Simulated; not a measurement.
# Al2Au (Fm-3m): bands and what follows from them

What do the bands of Al2Au (Fm-3m) imply? The runs give the Fermi surface and transport coefficients.

Method: DFT PBEsol, scalar-relativistic, plane waves, PAW.

5 further runs of the same task are left out: 5 set aside as unsound or not needed. Runs told in other sessions of the task aren't counted.

## (1) Starting point

It takes space group Fm-3m (No. 225, cubic). The conventional cell has a = 6.000 Å, b = 6.000 Å, c = 6.000 Å, α = 90.00°, β = 90.00°, γ = 90.00°. Around Al (site symmetry -43m) lie 4 Au at 2.60 Å. Around Au (site symmetry m-3m) lie 8 Al at 2.60 Å.

Structure file:

```
Al Au
1.0
     0.00000    3.00000    3.00000
     3.00000    0.00000    3.00000
     3.00000    3.00000    0.00000
Al Au
2 1
Direct
  0.25000 0.25000 0.25000
  0.75000 0.75000 0.75000
  0.00000 0.00000 0.00000
```

The cell is the deposited one, not relaxed. An earlier run on this cell at PBEsol gave 0.26 GPa at 18.000 Å³/atom (10×10×10 mesh), metallic.

## (2) Bands on a fine mesh, Fermi surface

input.yaml

```yaml
crystal:
  lattice:
    - [0.0, 3.0, 3.0]
    - [3.0, 0.0, 3.0]
    - [3.0, 3.0, 0.0]
  atoms:
    - { symbol: Al, position: [0.25, 0.25, 0.25] }
    - { symbol: Al, position: [0.75, 0.75, 0.75] }
    - { symbol: Au, position: [0.0, 0.0, 0.0] }
basis:
  ecutwfc: 420
  ecutrho_ratio: 4
kpoints:
  mp_grid: { grid: [10, 10, 10] }
hamiltonian:
  xc: pbesol
scf:
  occupations: { method: gaussian, width: 0.05 }
output:
  forces: true
  stress: true
  eigenvalues: true
  eigenstates:
    nscf_kmesh: { grid: [18, 18, 18] }
    de_dk: true
    e_range: [-2.5, 2.5]
  write_density: true
  write_potential: true
  elf: true
  volumetric_format: npy
```

Launch:

```bash
dft run input.yaml --threads 4 --pin off --max-ram 9216MiB --backend cpu --events-out ev --progress --plain --runs-dir out
```

Standard output:

```text
Warning: RAYON_NUM_THREADS=4 ignored (pool sized by the plan → 4); use --threads N
Engine: dft, aarch64-unknown-linux-gnu
Pseudopotentials: kind: paw
Pseudopotential: Al, paw, valence charge 3, recommended cutoff 420 eV (normal), Al.paw
Pseudopotential: Au, paw, valence charge 19, recommended cutoff 420 eV (normal), Au.paw
Functional definition: PBEsol
  exchange = pbesol_x
  correlation = pbesol_c
Crystal: 3 atoms, lattice volume = 54.000 Å³
Basis set: ecut = 420 eV, 1067 PW (Γ), exchange–correlation on 60×60×60 points (8 copies of the dense FFT grid, shifted against one another)
Bands: 17, of which v1, the nominal top of the filled ones, is band 13 counted from 1 (12 counted from 0)
Symmetry: 48 space group operations
Space group: Fm-3m (ITA 225), of the structure as read, at distance tolerance 3.8e-5 Å
k-points: 47 of 1000
Non-local potential: Al, projectors of the file, l = 0: 2, l = 1: 2, l = 2: 1
Non-local potential: Au, projectors of the file, l = 0: 3, l = 1: 2, l = 2: 2, l = 3: 1
PAW form: soft (Blöchl's): semilocal exchange-correlation on the pseudo side does not see the compensation charge
PAW frozen core: Al, regenerated for the run's functional, and the local potential with it (the file was generated under x = pbe(κ = 0.804, μ = 0.2195149727645171), c = pbe(β = 0.06672455060314922))
PAW frozen core: Au, regenerated for the run's functional, and the local potential with it (the file was generated under x = pbe(κ = 0.804, μ = 0.2195149727645171), c = pbe(β = 0.06672455060314922))
PAW one-centre angular grid: Al, 110 points (default); XC on 64 Gauss nodes
PAW one-centre angular grid: Au, 590 points (default); XC on 64 Gauss nodes
Initial density: superposition of atomic densities (neutral atoms: chi_scale 0, normalization atom), corrected by the library's trained network
Initial wavefunctions: pseudopotential atomic-orbital guess
Functional: x = pbesol(κ = 0.804, μ = 0.12345679012345678), c = pbesol(β = 0.046)
SCF iter   1: F=—  HF=-14057.549155 eV  |F-HF|=—  |Δ(HF+E_count)|=         —  Δρ=2.44e-3  dr2=2.87e-3  ethr=1.77e-3  ⟨swp⟩=5.6  Hψ=4109  notcnv=0
preconditioner: auto → none  [insulator: Δε(μ)=0.087 eV  Ē_g=9.446 eV  σ=0.050 eV  W_gap=0.77  n_scr=14 (ndim 8)  ℏωp=20.8 eV  f_vac=0.007  D(μ)=0.65/eV (n_scr^D=0)  ε∞_Penn≈5.9]
SCF iter   2: F=—  HF=-14057.549861 eV  |F-HF|=—  |Δ(HF+E_count)|=   7.06e-4  Δρ=1.16e-3  dr2=6.17e-4  ethr=1.15e-5  ⟨swp⟩=2.0  Hψ=1410  notcnv=0
SCF iter   3: F=—  HF=-14057.550039 eV  |F-HF|=—  |Δ(HF+E_count)|=   1.78e-4  Δρ=3.08e-4  dr2=5.44e-5  ethr=2.47e-6  ⟨swp⟩=2.3  Hψ=1134  notcnv=0
SCF iter   4: F=—  HF=-14057.550011 eV  |F-HF|=—  |Δ(HF+E_count)|=   2.75e-5  Δρ=2.74e-5  dr2=4.38e-7  ethr=2.18e-7  ⟨swp⟩=2.6  Hψ=1346  notcnv=0
SCF iter   5: F=—  HF=-14057.550007 eV  |F-HF|=—  |Δ(HF+E_count)|=   3.79e-6  Δρ=6.50e-6  dr2=2.38e-8  ethr=1.75e-9  ⟨swp⟩=2.1  Hψ=1211  notcnv=0
SCF iter   6: F=—  HF=-14057.550007 eV  |F-HF|=—  |Δ(HF+E_count)|=  8.19e-11  Δρ=1.36e-6  dr2=1.01e-9  ethr=9.52e-11  ⟨swp⟩=2.5  Hψ=1213  notcnv=0
SCF iter   7: F=-14057.550007 eV  HF=-14057.550007 eV  |F-HF|=1.82e-12  |Δ(HF+E_count)|=  2.73e-10  Δρ=7.62e-8  dr2=1.51e-12  ethr=1.00e-12  ⟨swp⟩=6.1  Hψ=4268  notcnv=0
SCF 1 converged in 7 iterations: F = -14057.550007 eV  dr2 = 1.51e-12
NSCF: frozen V_eff on 195 k-points
SCF converged after 7 iterations
Free energy (F): -14057.550007 eV
Harris-Foulkes:  -14057.550007 eV  (|F-HF|=1.82e-12)
Internal energy: -14057.549170 eV  (E = F + TS)
E sigma→0 (E₀):  -14057.549589 eV
Entropy (-TS):   -0.000837 eV (-0.279 meV/atom)
Fermi energy:    11.147771 eV
--- Per-component energies (eV) ---
  E_band       = -377.214489
  E_kinetic    = 650.447722
  E_local      = -2968.221464  (includes V_loc(G=0)·N_el)
  E_nonlocal   = 91.994039
  E_hartree    = 1275.560310
  E_xc         = -307.390204
  E_vxc        = -335.715942  (∫ρ·V_xc dr)
  E_paw        = -10472.202828  (= ΣΔE_a)
  E_vpaw       = -366.840864  (= ΣTr[D̂ρ^β])
  E_aug_tail   = 0.001364  (compensation charges beyond the density's cutoff)
  E_ewald      = -2328.085865
  E_core_change = 0.347757  (= ΣΔE_core)
  E_smearing   = -0.000837  (= −TS)
  E_closure    = -0.000000  (closes the sum)
  Σ components = -14057.550007   (vs F -14057.550007, Δ=0.00e0)
--- Forces (eV/Å), atoms counted from 1 ---
  atom   1  Al     0.00000000     0.00000000     0.00000000
  atom   2  Al    -0.00000000    -0.00000000    -0.00000000
  atom   3  Au    -0.00000000     0.00000000     0.00000000
  max |Σ_I F_I| component: 9.25e-18 eV/Å
--- Stress (GPa, compression-positive) ---
        0.260921       0.000000      -0.000000
       -0.000000       0.260921       0.000000
        0.000000      -0.000000       0.260921
  P = ⅓ Tr σ = 0.2609 GPa (2.609 kbar)
--- Band table (eV; the first three rows and the last of 47) ---
  k-point 0: bands = ["-96.0624", "-47.4089", "-47.4089", "-47.4089", "0.5944", "4.5602", "4.5602", "4.5602", "5.5222", "5.5222", "13.4169", "14.0784", "14.0784", "14.0784", "15.0875", "15.0875", "15.0875"]
  k-point 1: bands = ["-96.0624", "-47.4090", "-47.4089", "-47.4089", "0.7257", "4.5170", "4.5933", "4.5933", "5.5151", "5.5151", "12.2435", "13.5858", "13.5858", "13.6110", "15.6207", "15.6207", "16.2089"]
  k-point 2: bands = ["-96.0624", "-47.4093", "-47.4090", "-47.4090", "1.1088", "4.4169", "4.6738", "4.6738", "5.5101", "5.5101", "10.1269", "12.8494", "12.8494", "13.8249", "15.7165", "15.7165", "16.0003"]
  k-point 46: bands = ["-96.0623", "-47.4097", "-47.4095", "-47.4093", "4.0201", "4.2479", "4.5900", "5.1648", "5.3727", "5.9580", "6.6751", "7.6156", "8.9650", "14.4786", "15.3625", "16.1499", "17.4809"]
--- Fermi surface from the table of eigenstates, both spin states counted (twice the sheets' area in a run without spin) ---
  How far the three rows differ hints at the mesh's error and does not bound it.
  reading                E - E_F (eV)   area (Å⁻²)  resistivity times mean free path along x, y, z (Ω·m²), under one mean free path over the surface
  by tetrahedra                0.0075       30.161  1.0136e-15  1.0136e-15  1.0136e-15
  by the states' slopes  not read: the table lacks a row of a band that the level cuts (widen output.eigenstates.e_range, raise output.eigenstates.top_band)
  on every second point       -0.0346       28.975  1.0551e-15  1.0551e-15  1.0551e-15
```

Run time: 1.9 s. Hardware: 4 threads of Arm Neoverse V2, shared host; peak memory 0.38 GiB.

Read off: volume 18.000 Å³/atom, pressure 0.26 GPa, metallic.

Bands that cross the Fermi level on the 18×18×18 mesh (edges cut at 2.5 eV from it):

```csv
spin,band,lowest (eV),highest (eV)
both,11,-2.49,2.27
both,12,-2.50,2.46
both,13,-2.19,2.40
```

The maps below are laid out on this run's own conventional cell (a, b, c = 6.000, 6.000, 6.000 Å).

Density in a lattice plane of the grid's cell (edges 6.00 and 6.00 Å, at 0.250 of the third edge), which holds Al.

Values in e/Å³, 12 rows by 12 columns:
```
0.18 0.19 0.20 0.20 0.20 0.19 0.18 0.19 0.20 0.20 0.20 0.19
0.18 0.20 0.16 0.10 0.16 0.20 0.18 0.20 0.16 0.10 0.16 0.20
0.18 0.20 0.10 0.06 0.10 0.20 0.18 0.20 0.10 0.06 0.10 0.20
0.18 0.20 0.16 0.10 0.16 0.20 0.18 0.20 0.16 0.10 0.16 0.20
0.18 0.19 0.20 0.20 0.20 0.19 0.18 0.19 0.20 0.20 0.20 0.19
0.18 0.18 0.18 0.18 0.18 0.18 0.18 0.18 0.18 0.18 0.18 0.18
0.18 0.19 0.20 0.20 0.20 0.19 0.18 0.19 0.20 0.20 0.20 0.19
0.18 0.20 0.16 0.10 0.16 0.20 0.18 0.20 0.16 0.10 0.16 0.20
0.18 0.20 0.10 0.06 0.10 0.20 0.18 0.20 0.10 0.06 0.10 0.20
0.18 0.20 0.16 0.10 0.16 0.20 0.18 0.20 0.16 0.10 0.16 0.20
0.18 0.19 0.20 0.20 0.20 0.19 0.18 0.19 0.20 0.20 0.20 0.19
0.18 0.18 0.18 0.18 0.18 0.18 0.18 0.18 0.18 0.18 0.18 0.18
```
Columns run along the first of these edges and rows up along the second, over one cell in 12 and 12 even steps from the bottom left corner. Atoms in the plane (fractional): Al at (0.25, 0.25), Al at (0.75, 0.75), Al at (0.25, 0.75), Al at (0.75, 0.25).

ELF in the same plane.

Values, 12 rows by 12 columns:
```
0.38 0.46 0.56 0.53 0.56 0.46 0.38 0.46 0.56 0.52 0.56 0.46
0.48 0.56 0.28 0.05 0.28 0.56 0.48 0.56 0.28 0.05 0.28 0.56
0.53 0.52 0.05 0.20 0.05 0.53 0.53 0.53 0.05 0.20 0.05 0.52
0.48 0.56 0.28 0.05 0.28 0.56 0.48 0.56 0.28 0.05 0.28 0.56
0.38 0.46 0.56 0.52 0.56 0.46 0.38 0.46 0.56 0.53 0.56 0.46
0.32 0.38 0.48 0.53 0.48 0.38 0.32 0.38 0.48 0.53 0.48 0.38
0.38 0.46 0.56 0.52 0.56 0.46 0.38 0.46 0.56 0.53 0.56 0.46
0.48 0.56 0.28 0.05 0.28 0.56 0.48 0.56 0.28 0.05 0.28 0.56
0.53 0.53 0.05 0.20 0.05 0.52 0.53 0.52 0.05 0.20 0.05 0.53
0.48 0.56 0.28 0.05 0.28 0.56 0.48 0.56 0.28 0.05 0.28 0.56
0.38 0.46 0.56 0.53 0.56 0.46 0.38 0.46 0.56 0.52 0.56 0.46
0.32 0.38 0.48 0.53 0.48 0.38 0.32 0.38 0.48 0.53 0.48 0.38
```
Columns run along the first of these edges and rows up along the second, over one cell in 12 and 12 even steps from the bottom left corner. Atoms in the plane (fractional): Al at (0.25, 0.25), Al at (0.75, 0.75), Al at (0.25, 0.75), Al at (0.75, 0.25).

Both are smooth fields of the valence electrons: close to the nuclei they are not physical.

Outside the cores ELF peaks at 0.71 on the Al–Au line, 1.0 Å from Al.

ELF in the plane through atom 1 (Al) and two of its nearest Au neighbours, 7.2 Å on a side, that atom in the middle and its first bond to the right.

Values, 10 rows by 13 columns:
```
0.60 0.56 0.53 0.53 0.42 0.34 0.33 0.32 0.28 0.40 0.53 0.48 0.30
0.06 0.14 0.63 0.35 0.59 0.61 0.38 0.59 0.19 0.06 0.24 0.31 0.09
0.03 0.15 0.60 0.34 0.57 0.57 0.37 0.58 0.26 0.07 0.40 0.35 0.11
0.40 0.25 0.26 0.32 0.36 0.46 0.58 0.54 0.54 0.55 0.42 0.35 0.32
0.18 0.05 0.03 0.12 0.37 0.30 0.07 0.35 0.55 0.39 0.60 0.57 0.35
0.19 0.04 0.03 0.12 0.35 0.22 0.06 0.30 0.55 0.40 0.61 0.55 0.35
0.33 0.28 0.23 0.34 0.51 0.52 0.37 0.26 0.30 0.33 0.35 0.47 0.56
0.42 0.49 0.42 0.05 0.20 0.38 0.15 0.04 0.04 0.17 0.43 0.25 0.04
0.43 0.50 0.45 0.06 0.20 0.37 0.13 0.03 0.04 0.15 0.38 0.10 0.07
0.51 0.54 0.54 0.61 0.51 0.38 0.32 0.25 0.22 0.37 0.51 0.51 0.33
```
Atoms in the plane (Å from the middle): Al (-3.5, 2.4), Al (-1.7, -2.4), Al (1.7, 2.4), Al (0.0, 0.0), Au (-0.9, 2.4), Al (3.5, -2.4), Au (2.6, 0.0).

## (3) States of the whole zone by energy, transport at constant relaxation time

input.yaml: that of step 2 with these lines changed.

```diff
@@ -22,9 +22,2 @@
   eigenvalues: true
-  eigenstates:
-    nscf_kmesh: { grid: [18, 18, 18] }
-    de_dk: true
-    e_range: [-2.5, 2.5]
-  write_density: true
-  write_potential: true
-  elf: true
-  volumetric_format: npy
+  states_by_energy: { minimum_broadening: 0.05 }
```

Launch:

```bash
dft run input.yaml --threads 4 --pin off --max-ram 9216MiB --backend cpu --events-out ev --progress --plain --runs-dir out
```

Standard output:

```text
Warning: RAYON_NUM_THREADS=4 ignored (pool sized by the plan → 4); use --threads N
[... 7 set-up lines as earlier in the session ...]
Crystal: 3 atoms, lattice volume = 54.000 Å³
Basis set: ecut = 420 eV, 1067 PW (Γ), exchange–correlation on 60×60×60 points (8 copies of the dense FFT grid, shifted against one another)
Bands: 17, of which v1, the nominal top of the filled ones, is band 13 counted from 1 (12 counted from 0)
[... 2 set-up lines as earlier in the session ...]
k-points: 47 of 1000
[... 10 set-up lines as earlier in the session ...]
SCF iter   1: F=—  HF=-14057.549155 eV  |F-HF|=—  |Δ(HF+E_count)|=         —  Δρ=2.44e-3  dr2=2.87e-3  ethr=1.77e-3  ⟨swp⟩=5.6  Hψ=4109  notcnv=0
preconditioner: auto → none  [insulator: Δε(μ)=0.087 eV  Ē_g=9.446 eV  σ=0.050 eV  W_gap=0.77  n_scr=14 (ndim 8)  ℏωp=20.8 eV  f_vac=0.007  D(μ)=0.65/eV (n_scr^D=0)  ε∞_Penn≈5.9]
SCF iter   2: F=—  HF=-14057.549861 eV  |F-HF|=—  |Δ(HF+E_count)|=   7.06e-4  Δρ=1.16e-3  dr2=6.17e-4  ethr=1.15e-5  ⟨swp⟩=2.0  Hψ=1410  notcnv=0
SCF iter   3: F=—  HF=-14057.550039 eV  |F-HF|=—  |Δ(HF+E_count)|=   1.78e-4  Δρ=3.08e-4  dr2=5.44e-5  ethr=2.47e-6  ⟨swp⟩=2.3  Hψ=1134  notcnv=0
SCF iter   4: F=—  HF=-14057.550007 eV  |F-HF|=—  |Δ(HF+E_count)|=   3.14e-5  Δρ=2.74e-5  dr2=4.38e-7  ethr=2.18e-7  ⟨swp⟩=2.6  Hψ=1346  notcnv=0
iter 5 did not close the SCF: its close was put off for the readings that it lacked (scf_convergence_deferred on its scf_iter line)
SCF iter   5: F=-14057.550007 eV  HF=-14057.550007 eV  |F-HF|=1.28e-8  |Δ(HF+E_count)|=   1.02e-7  Δρ=6.50e-6  dr2=2.38e-8  ethr=1.75e-9  ⟨swp⟩=2.1  Hψ=1212  notcnv=0
SCF iter   6: F=-14057.550007 eV  HF=-14057.550007 eV  |F-HF|=1.69e-10  |Δ(HF+E_count)|=  4.91e-11  Δρ=1.35e-6  dr2=9.88e-10  ethr=9.53e-11  ⟨swp⟩=3.3  Hψ=2976  notcnv=0
SCF 1 converged in 6 iterations: F = -14057.550007 eV  dr2 = 9.88e-10
NSCF: frozen V_eff on 8 k-points
SCF converged after 6 iterations
Free energy (F): -14057.550007 eV
Harris-Foulkes:  -14057.550007 eV  (|F-HF|=1.69e-10)
Internal energy: -14057.549170 eV  (E = F + TS)
E sigma→0 (E₀):  -14057.549589 eV
Entropy (-TS):   -0.000837 eV (-0.279 meV/atom)
Fermi energy:    11.147775 eV
--- Per-component energies (eV) ---
  E_band       = -377.213993
  E_kinetic    = 650.447495
  E_local      = -2968.219986  (includes V_loc(G=0)·N_el)
  E_nonlocal   = 91.993769
  E_hartree    = 1275.559121
  E_xc         = -307.390200
  E_vxc        = -335.715939  (∫ρ·V_xc dr)
  E_paw        = -10472.202624  (= ΣΔE_a)
  E_vpaw       = -366.840723  (= ΣTr[D̂ρ^β])
  E_aug_tail   = 0.001364  (compensation charges beyond the density's cutoff)
  E_ewald      = -2328.085865
  E_core_change = 0.347757  (= ΣΔE_core)
  E_smearing   = -0.000837  (= −TS)
  E_closure    = 0.000000  (closes the sum)
  Σ components = -14057.550007   (vs F -14057.550007, Δ=0.00e0)
--- Forces (eV/Å), atoms counted from 1 ---
  atom   1  Al     0.00000000     0.00000000     0.00000000
  atom   2  Al     0.00000000    -0.00000000     0.00000000
  atom   3  Au    -0.00000000     0.00000000     0.00000000
  max |Σ_I F_I| component: 2.78e-17 eV/Å
--- Stress (GPa, compression-positive) ---
        0.260941       0.000000       0.000000
        0.000000       0.260941      -0.000000
       -0.000000       0.000000       0.260941
  P = ⅓ Tr σ = 0.2609 GPa (2.609 kbar)
--- Band table (eV; the first three rows and the last of 47) ---
  k-point 0: bands = ["-96.0623", "-47.4089", "-47.4089", "-47.4089", "0.5944", "4.5602", "4.5602", "4.5602", "5.5223", "5.5223", "13.4169", "14.0784", "14.0784", "14.0784", "15.0875", "15.0875", "15.0875"]
  k-point 1: bands = ["-96.0623", "-47.4090", "-47.4089", "-47.4089", "0.7257", "4.5170", "4.5934", "4.5934", "5.5151", "5.5151", "12.2435", "13.5858", "13.5858", "13.6110", "15.6207", "15.6207", "16.2089"]
  k-point 2: bands = ["-96.0623", "-47.4092", "-47.4089", "-47.4089", "1.1088", "4.4169", "4.6738", "4.6738", "5.5101", "5.5101", "10.1269", "12.8494", "12.8494", "13.8249", "15.7165", "15.7165", "16.0003"]
  k-point 46: bands = ["-96.0623", "-47.4097", "-47.4095", "-47.4093", "4.0201", "4.2479", "4.5900", "5.1648", "5.3727", "5.9580", "6.6751", "7.6156", "8.9650", "14.4786", "15.3626", "16.1499", "17.4809"]
```

Wall time 37 s (4 threads of Arm Neoverse V2, shared host); peak memory 0.82 GiB.

This gives: volume 18.000 Å³/atom, pressure 0.26 GPa, a metal on this mesh.

A script then sums the file of states by energy over Fermi windows, for rigid-band transport at a constant relaxation time τ. Negative carriers are holes, and the chemical potential counts from the run's Fermi level:

```csv
T (K),electrons added (10¹⁹ cm⁻³),chemical potential (eV),σ/τ xx (10²⁰/Ω m s),Seebeck xx (μV/K),Lorenz xx (10⁻⁸ V²/K²)
600,0,0.021,11.9,6,2.42
600,1,0.022,11.9,6,2.42
600,-1,0.021,11.9,6,2.42
600,10,0.027,11.9,6,2.42
600,-10,0.015,11.9,6,2.42
600,100,0.081,11.6,7,2.42
600,-100,-0.038,12.2,5,2.42
900,0,0.023,11.8,9,2.39
900,1,0.023,11.8,9,2.39
900,-1,0.022,11.8,9,2.39
900,10,0.029,11.8,9,2.39
900,-10,0.017,11.9,9,2.39
900,100,0.083,11.5,10,2.39
900,-100,-0.036,12.1,8,2.39
```

## (4) Results

| quantity | value |
| --- | --- |
| Fermi-surface area, spins summed | 30.16 Å⁻² |
| resistivity × mean free path, xx and zz | 1.01, 1.01 × 10⁻¹⁵ Ω m² |
| largest S²σ/τ along x | at 900 K with 100 × 10¹⁹ cm⁻³ electrons, S = 10 μV/K |

**Reading.** On the fine mesh the Fermi surface has sheets from 3 bands. Among the cases computed, S²σ/τ along x is largest at 900 K for electron doping of 100 × 10¹⁹ cm⁻³. That is the edge of the range tried, not a located peak. Spin–orbit coupling is left out, though the cell holds Au; in elements this heavy it can shift levels and gaps by tenths of an eV.
